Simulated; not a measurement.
**C₂H₇BFNO: a spread of methods and bases**

Aim: run C₂H₇BFNO under a spread of inputs, and see what each costs and gives.

Method: the settings change from run to run; program: unnamed code, Gaussian basis.

## (1) The molecule

An earlier PBE0-D4 in a triple-zeta def2 set relaxation fixed the geometry.

SMILES `CN(C)B(O)F`, 13 atoms, charge 0, spin multiplicity 1.

Atoms are counted from 1 here; the program's logs count them from 0.

Bond lengths: C1–N2 1.444 Å, C1–H7 1.088 Å, C1–H8 1.097 Å, C1–H9 1.097 Å, N2–C3 1.438 Å, N2–B4 1.409 Å, C3–H10 1.097 Å, C3–H11 1.097 Å, C3–H12 1.091 Å, B4–O5 1.365 Å, B4–F6 1.340 Å, O5–H13 0.957 Å. Angles: N2–C1–H7 110.2°, N2–C1–H8 111.0°, N2–C1–H9 111.0°, H7–C1–H8 108.5°, H7–C1–H9 108.5°, H8–C1–H9 107.6°, C1–N2–C3 113.4°, C1–N2–B4 122.0°, C3–N2–B4 124.6°, N2–C3–H10 111.3°, N2–C3–H11 111.3°, N2–C3–H12 111.8°, H10–C3–H11 107.6°, H10–C3–H12 107.3°, H11–C3–H12 107.3°, N2–B4–O5 126.3°, N2–B4–F6 118.7°, O5–B4–F6 115.1° and more.

## (2) r2SCAN/6-31G

Set apart from the defaults: charge +1, multiplicity 2, restricted open-shell orbitals.

in.yaml reads:

```yaml
crystal:
  periodic: [false, false, false]
  atoms:
    - {symbol: C, position_ang: [-0.406931, -1.230668, 0.851415]}
    - {symbol: N, position_ang: [-0.097846, -0.058376, 0.067405]}
    - {symbol: C, position_ang: [1.259900, -0.028920, -0.404864]}
    - {symbol: B, position_ang: [-1.057217, 0.940471, -0.191808]}
    - {symbol: O, position_ang: [-0.861426, 2.078494, -0.919456]}
    - {symbol: F, position_ang: [-2.291597, 0.791424, 0.308681]}
    - {symbol: H, position_ang: [-1.443139, -1.199855, 1.181056]}
    - {symbol: H, position_ang: [0.237683, -1.292310, 1.736895]}
    - {symbol: H, position_ang: [-0.255655, -2.146010, 0.266017]}
    - {symbol: H, position_ang: [1.971896, -0.044087, 0.429774]}
    - {symbol: H, position_ang: [1.478568, -0.894404, -1.042820]}
    - {symbol: H, position_ang: [1.465734, 0.867915, -0.991421]}
    - {symbol: H, position_ang: [0.020528, 2.181526, -1.276076]}
basis:
  gaussian: {orbitals: 6-31G}
total_charge: 1
magnetization: {spin_polarized: false, initial_magnetization: 1}
hamiltonian: {xc: {name: r2SCAN}}
```

The run is started by

```bash
$ dft run in.yaml --threads 2 --pin off --events-out ev --progress --plain --max-ram 32768MiB --backend cpu
```

Log:

```text
Functional definition: r2SCAN
  name "r2SCAN"
  cite "Furness, Kaplan, Ning, Perdew & Sun, J. Phys. Chem. Lett. 11, 8208 (2020) doi:10.1021/acs.jpclett.0c02405"
  cite "Furness, Kaplan, Ning, Perdew & Sun, J. Phys. Chem. Lett. 11, 9248 (2020) doi:10.1021/acs.jpclett.0c03077"
  parent r2scan
  parameter k0 = 0.174
  parameter k1 = 0.065
  parameter a1 = 4.9479
  exchange = r2scan_x(k0 = k0, k1 = k1, a1 = a1)
  correlation = r2scan_c
886 factors; integrals over basis functions are off by at most 2.4e-4 eV
mean field evaluation 1: about -9092.3097 eV, gradient 8.3e1 eV
mean field evaluation 2: about -9092.2742 eV, gradient 8.3e1 eV
mean field evaluation 4: about -9100.5297 eV, gradient 4.7e1 eV
mean field evaluation 8: about -9105.7722 eV, gradient 1.3e0 eV
mean field evaluation 16: about -9105.7627 eV, gradient 1.9e-3 eV
mean field evaluation 32: about -9101.6889 eV, gradient 5.9e0 eV
mean field -9105.76273441 eV, -334.6306083818 hartree, gradient 3.7e-5 eV, S^2 0.750000; 0 other end points of the search recorded, 0 dependent functions left out
reference -9105.76274148 eV, -334.6306086418 hartree; 24, 23 occupied and 44, 45 virtual orbitals, 886 factors
Total energy: -9105.76274148 eV, -334.6306086418 hartree
```

Wall time 4.3 s (2 threads of AMD EPYC 7R13, shared host).

## (3) HSE06/6-31G

Set apart from the defaults: finite nuclei, D3(BJ) with three-body dispersion.

in.yaml, as its differences from that of step 2:

```diff
@@ -17,5 +17,4 @@
 basis:
-  gaussian: {orbitals: 6-31G}
-total_charge: 1
-magnetization: {spin_polarized: false, initial_magnetization: 1}
-hamiltonian: {xc: {name: r2SCAN}}
+  gaussian: {orbitals: 6-31G, nuclear_model: gaussian}
+hamiltonian: {xc: {name: HSE06}, dispersion: d3bjatm}
+output: {forces: true}
```

The command is unchanged.

Log, cut to the lines that bear on the results:

```text
Functional definition: HSE06
  name "HSE06"
  cite "Heyd, Scuseria & Ernzerhof, J. Chem. Phys. 118, 8207 (2003) doi:10.1063/1.1564060"
  cite "Krukau, Vydrov, Izmaylov & Scuseria, J. Chem. Phys. 125, 224106 (2006) doi:10.1063/1.2404663"
  cite "Heyd & Scuseria, J. Chem. Phys. 120, 7274 (2004) doi:10.1063/1.1668634"
  cite "Ernzerhof & Perdew, J. Chem. Phys. 109, 3313 (1998) doi:10.1063/1.476928"
  cite "Perdew, Burke & Ernzerhof, Phys. Rev. Lett. 77, 3865 (1996) doi:10.1103/PhysRevLett.77.3865"
  parent pbe
[...]
  # The whole range is PBE's own exchange, as in plane waves. The composition of these papers is wPBEh.
[...]
886 factors; integrals over basis functions are off by at most 2.4e-4 eV
120 factors; integrals over basis functions are off by at most 2.2e-7 eV
[...]
Atom 3 at    -1.057217     0.940471    -0.191808 Å, force     0.780650    -0.269548    -0.105534 eV/Å
Atom 4 at    -0.861426     2.078494    -0.919456 Å, force     0.009277     0.235501    -0.139495 eV/Å
Atom 5 at    -2.291597     0.791424     0.308681 Å, force    -1.456091    -0.260992     0.640433 eV/Å
Atom 6 at    -1.443139    -1.199855     1.181056 Å, force    -0.075173     0.013155     0.017608 eV/Å
Atom 7 at     0.237683    -1.292310     1.736895 Å, force     0.038082     0.000523     0.070870 eV/Å
Atom 8 at    -0.255655    -2.146010     0.266017 Å, force    -0.000687    -0.066675    -0.044885 eV/Å
Atom 9 at     1.971896    -0.044087     0.429774 Å, force     0.051271     0.003821     0.052563 eV/Å
Atom 10 at     1.478568    -0.894404    -1.042820 Å, force     0.017554    -0.053416    -0.046583 eV/Å
Atom 11 at     1.465734     0.867915    -0.991421 Å, force     0.030956     0.067830    -0.049673 eV/Å
Atom 12 at     0.020528     2.181526    -1.276076 Å, force     0.478690     0.424638    -0.407967 eV/Å
Dipole moment:     0.808765    -0.346566    -0.070185 e Å
```

Run time: 2.1 s. Hardware: 2 threads of AMD EPYC 7R13, shared host.

Largest force 1.612 eV/Å, dipole 4.24 D.

## (4) B2PLYP/6-31++G**

Options: density fitting with def2-universal-jkfit, the search for lower states set to off.

in.yaml, as its differences from that of step 3:

```diff
@@ -17,4 +17,5 @@
 basis:
-  gaussian: {orbitals: 6-31G, nuclear_model: gaussian}
-hamiltonian: {xc: {name: HSE06}, dispersion: d3bjatm}
+  gaussian: {orbitals: "6-31++G**", fitting: {mean_field: def2-universal-jkfit}}
+hamiltonian: {xc: {name: B2PLYP}}
+scf: {lower_state_search: off}
 output: {forces: true}
```

Same command.

Log, cut to the lines that bear on the results:

```text
Functional definition: B2PLYP
  name "B2PLYP"
  cite "Grimme, J. Chem. Phys. 124, 034108 (2006) doi:10.1063/1.2148954"
  cite "Becke, Phys. Rev. A 38, 3098 (1988) doi:10.1103/PhysRevA.38.3098"
  cite "Lee, Yang & Parr, Phys. Rev. B 37, 785 (1988) doi:10.1103/PhysRevB.37.785"
[...]
582 factors; integrals over basis functions are off by at most 2.1e-1 eV
[...]
mean field -9106.34654580 eV, -334.6520630547 hartree, gradient 4.2e-6 eV, S^2 0.000000; 0 other end points of the search recorded, 0 dependent functions left out
6 core orbitals not correlated: weight in the atoms' cores, before any rotation towards them, 1.000 or more for the frozen orbitals, at most 0.000 for the correlated occupied ones
reference -9106.34676922 eV, -334.6520712655 hartree; 18, 18 occupied and 132, 132 virtual orbitals, 582 factors
second order -29.87600160 eV of doubles, -0.00000000 eV of singles
[...]
Atom 4 at    -0.861426     2.078494    -0.919456 Å, force    -0.087979     0.281696    -0.133796 eV/Å
Atom 5 at    -2.291597     0.791424     0.308681 Å, force    -0.583370    -0.064329     0.233595 eV/Å
Atom 6 at    -1.443139    -1.199855     1.181056 Å, force     0.017633    -0.006904    -0.001903 eV/Å
Atom 7 at     0.237683    -1.292310     1.736895 Å, force    -0.007550     0.011760    -0.012469 eV/Å
Atom 8 at    -0.255655    -2.146010     0.266017 Å, force    -0.003655     0.018320    -0.001113 eV/Å
Atom 9 at     1.971896    -0.044087     0.429774 Å, force    -0.019370     0.005965    -0.008625 eV/Å
Atom 10 at     1.478568    -0.894404    -1.042820 Å, force    -0.014262     0.015499     0.007777 eV/Å
Atom 11 at     1.465734     0.867915    -0.991421 Å, force     0.004005    -0.019219     0.009593 eV/Å
Atom 12 at     0.020528     2.181526    -1.276076 Å, force     0.153443     0.070068    -0.092254 eV/Å
Dipole moment:     0.710170    -0.301287    -0.063327 e Å
Checks for a lower state left out: starts, cluster_reference, orbital_swaps, neighbouring_geometries, increment
```

Wall time 9.5 s (2 threads of AMD EPYC 7R13, shared host); peak memory 0.34 GiB.

Largest force 0.632 eV/Å, dipole 3.72 D.

## (5) wB97/def2-SVP

This run has charge +1, multiplicity 2, the search for lower states set to full.

in.yaml, as its differences from that of step 4:

```diff
@@ -17,5 +17,7 @@
 basis:
-  gaussian: {orbitals: "6-31++G**", fitting: {mean_field: def2-universal-jkfit}}
-hamiltonian: {xc: {name: B2PLYP}}
-scf: {lower_state_search: off}
+  gaussian: {orbitals: def2-SVP}
+total_charge: 1
+magnetization: {spin_polarized: true, initial_magnetization: 1}
+hamiltonian: {xc: {name: wB97}}
+scf: {lower_state_search: full}
 output: {forces: true}
```

Launched as before.

Log, cut to the lines that bear on the results:

```text
Functional definition: wB97
  name "wB97"
  cite "Chai & Head-Gordon, J. Chem. Phys. 128, 084106 (2008) doi:10.1063/1.2834918"
  cite "Becke, J. Chem. Phys. 107, 8554 (1997) doi:10.1063/1.475007"
[...]
  # The coefficients of nought are those of the uniform gas.
[...]
      + integral(e_c_pw_opposite_spin*poly(b97_u_opposite, 1, cos1, cos2, cos3, cos4))
1339 factors; their error is unknown
391 factors; integrals over basis functions are off by at most 1.6e-5 eV
[...]
mean field -9104.80741699 eV, -334.5955011143 hartree, gradient 7.5e-5 eV, S^2 0.755600; 3 other end points of the search recorded, 0 dependent functions left out
[...]
reference -9104.80740835 eV, -334.5955007968 hartree; 24, 23 occupied and 95, 96 virtual orbitals, 1339 factors
Total energy: -9104.80740835 eV, -334.5955007968 hartree
[...]
Atom 3 at    -1.057217     0.940471    -0.191808 Å, force    -4.176645     4.489379    -1.210486 eV/Å
Atom 4 at    -0.861426     2.078494    -0.919456 Å, force     0.198865    -1.704430     0.924226 eV/Å
Atom 5 at    -2.291597     0.791424     0.308681 Å, force     1.084988    -0.476741    -0.085758 eV/Å
Atom 6 at    -1.443139    -1.199855     1.181056 Å, force    -0.376876     0.072406     0.084095 eV/Å
Atom 7 at     0.237683    -1.292310     1.736895 Å, force     0.388086     0.102559     0.129712 eV/Å
Atom 8 at    -0.255655    -2.146010     0.266017 Å, force     0.240423    -0.153152    -0.311529 eV/Å
Atom 9 at     1.971896    -0.044087     0.429774 Å, force     0.026470    -0.153735     0.376773 eV/Å
Atom 10 at     1.478568    -0.894404    -1.042820 Å, force    -0.113141    -0.390962    -0.034913 eV/Å
Atom 11 at     1.465734     0.867915    -0.991421 Å, force    -0.003908     0.229551    -0.132354 eV/Å
Atom 12 at     0.020528     2.181526    -1.276076 Å, force     0.341140     0.405500    -0.350245 eV/Å
Dipole moment:     1.171878    -0.700019     0.013480 e Å
```

Run time: 21 s. Hardware: 2 threads of AMD EPYC 7R13, shared host; peak memory 0.47 GiB.

Largest force 6.250 eV/Å, ⟨S²⟩ 0.756.

## (6) HF/aug-cc-pVDZ

Options: charge +1, multiplicity 2, atoms shaken by 0.08 Å.

in.yaml reads:

```yaml
crystal:
  periodic: [false, false, false]
  atoms:
    - {symbol: C, position_ang: [-0.427758, -1.306738, 0.742811]}
    - {symbol: N, position_ang: [-0.231129, 0.039062, 0.175644]}
    - {symbol: C, position_ang: [1.291688, -0.015339, -0.546671]}
    - {symbol: B, position_ang: [-1.114836, 0.862646, -0.140274]}
    - {symbol: O, position_ang: [-0.792124, 2.058131, -0.932777]}
    - {symbol: F, position_ang: [-2.327272, 0.762635, 0.115273]}
    - {symbol: H, position_ang: [-1.386210, -1.110385, 1.153359]}
    - {symbol: H, position_ang: [0.385646, -1.290109, 1.732637]}
    - {symbol: H, position_ang: [-0.168963, -2.214636, 0.149218]}
    - {symbol: H, position_ang: [1.879764, -0.103512, 0.427794]}
    - {symbol: H, position_ang: [1.533641, -0.875747, -0.964527]}
    - {symbol: H, position_ang: [1.400075, 0.922013, -0.968892]}
    - {symbol: H, position_ang: [-0.028066, 2.144995, -1.243236]}
basis:
  gaussian: {orbitals: aug-cc-pVDZ}
total_charge: 1
magnetization: {spin_polarized: true, initial_magnetization: 1}
hamiltonian: {xc: {name: HF}}
output: {forces: true}
```

The command is unchanged.

Log, cut to the lines that bear on the results:

```text
Functional definition: HF
  name "HF"
  cite "Fock, Z. Phys. 61, 126 (1930) doi:10.1007/BF01340294"
  parent pbe
[...]
1949 factors; integrals over basis functions are off by at most 5.4e-4 eV
[...]
mean field -9060.63996359 eV, -332.9723771396 hartree, gradient 2.0e-5 eV, S^2 0.774333; 0 other end points of the search recorded, 0 dependent functions left out
[...]
reference -9060.63996359 eV, -332.9723771396 hartree; 24, 23 occupied and 177, 178 virtual orbitals, 1949 factors
Total energy: -9060.63996359 eV, -332.9723771396 hartree
Atom 0 at    -0.427758    -1.306738     0.742811 Å, force     2.139262     1.849184     4.248332 eV/Å
Atom 1 at    -0.231129     0.039062     0.175644 Å, force    14.273761   -12.696597    -0.167321 eV/Å
Atom 2 at     1.291688    -0.015339    -0.546671 Å, force    -1.871286     3.577874     7.605359 eV/Å
Atom 3 at    -1.114836     0.862646    -0.140274 Å, force    -5.938010    14.325885    -6.890613 eV/Å
Atom 4 at    -0.792124     2.058131    -0.932777 Å, force   -10.256388    -4.535462     6.058240 eV/Å
Atom 5 at    -2.327272     0.762635     0.115273 Å, force    -3.409863    -0.877409     1.225505 eV/Å
Atom 6 at    -1.386210    -1.110385     1.153359 Å, force    -1.211057    -2.019911     0.581665 eV/Å
Atom 7 at     0.385646    -1.290109     1.732637 Å, force    -2.507691    -0.240065    -2.898248 eV/Å
Atom 8 at    -0.168963    -2.214636     0.149218 Å, force    -0.600852     1.290707     0.008390 eV/Å
Atom 9 at     1.879764    -0.103512     0.427794 Å, force    -0.534140     0.851247    -1.397912 eV/Å
Atom 10 at     1.533641    -0.875747    -0.964527 Å, force    -0.189674    -4.070912    -3.132626 eV/Å
Atom 11 at     1.400075     0.922013    -0.968892 Å, force     0.668846     1.223089    -1.398489 eV/Å
Atom 12 at    -0.028066     2.144995    -1.243236 Å, force     9.437092     1.322371    -3.842281 eV/Å
Dipole moment:     1.193465    -0.938874     0.208942 e Å
```

Wall time 21 s (2 threads of AMD EPYC 7R13, shared host); peak memory 0.79 GiB.

Largest force 19.104 eV/Å, ⟨S²⟩ 0.774.

[end of part 1 of 2]
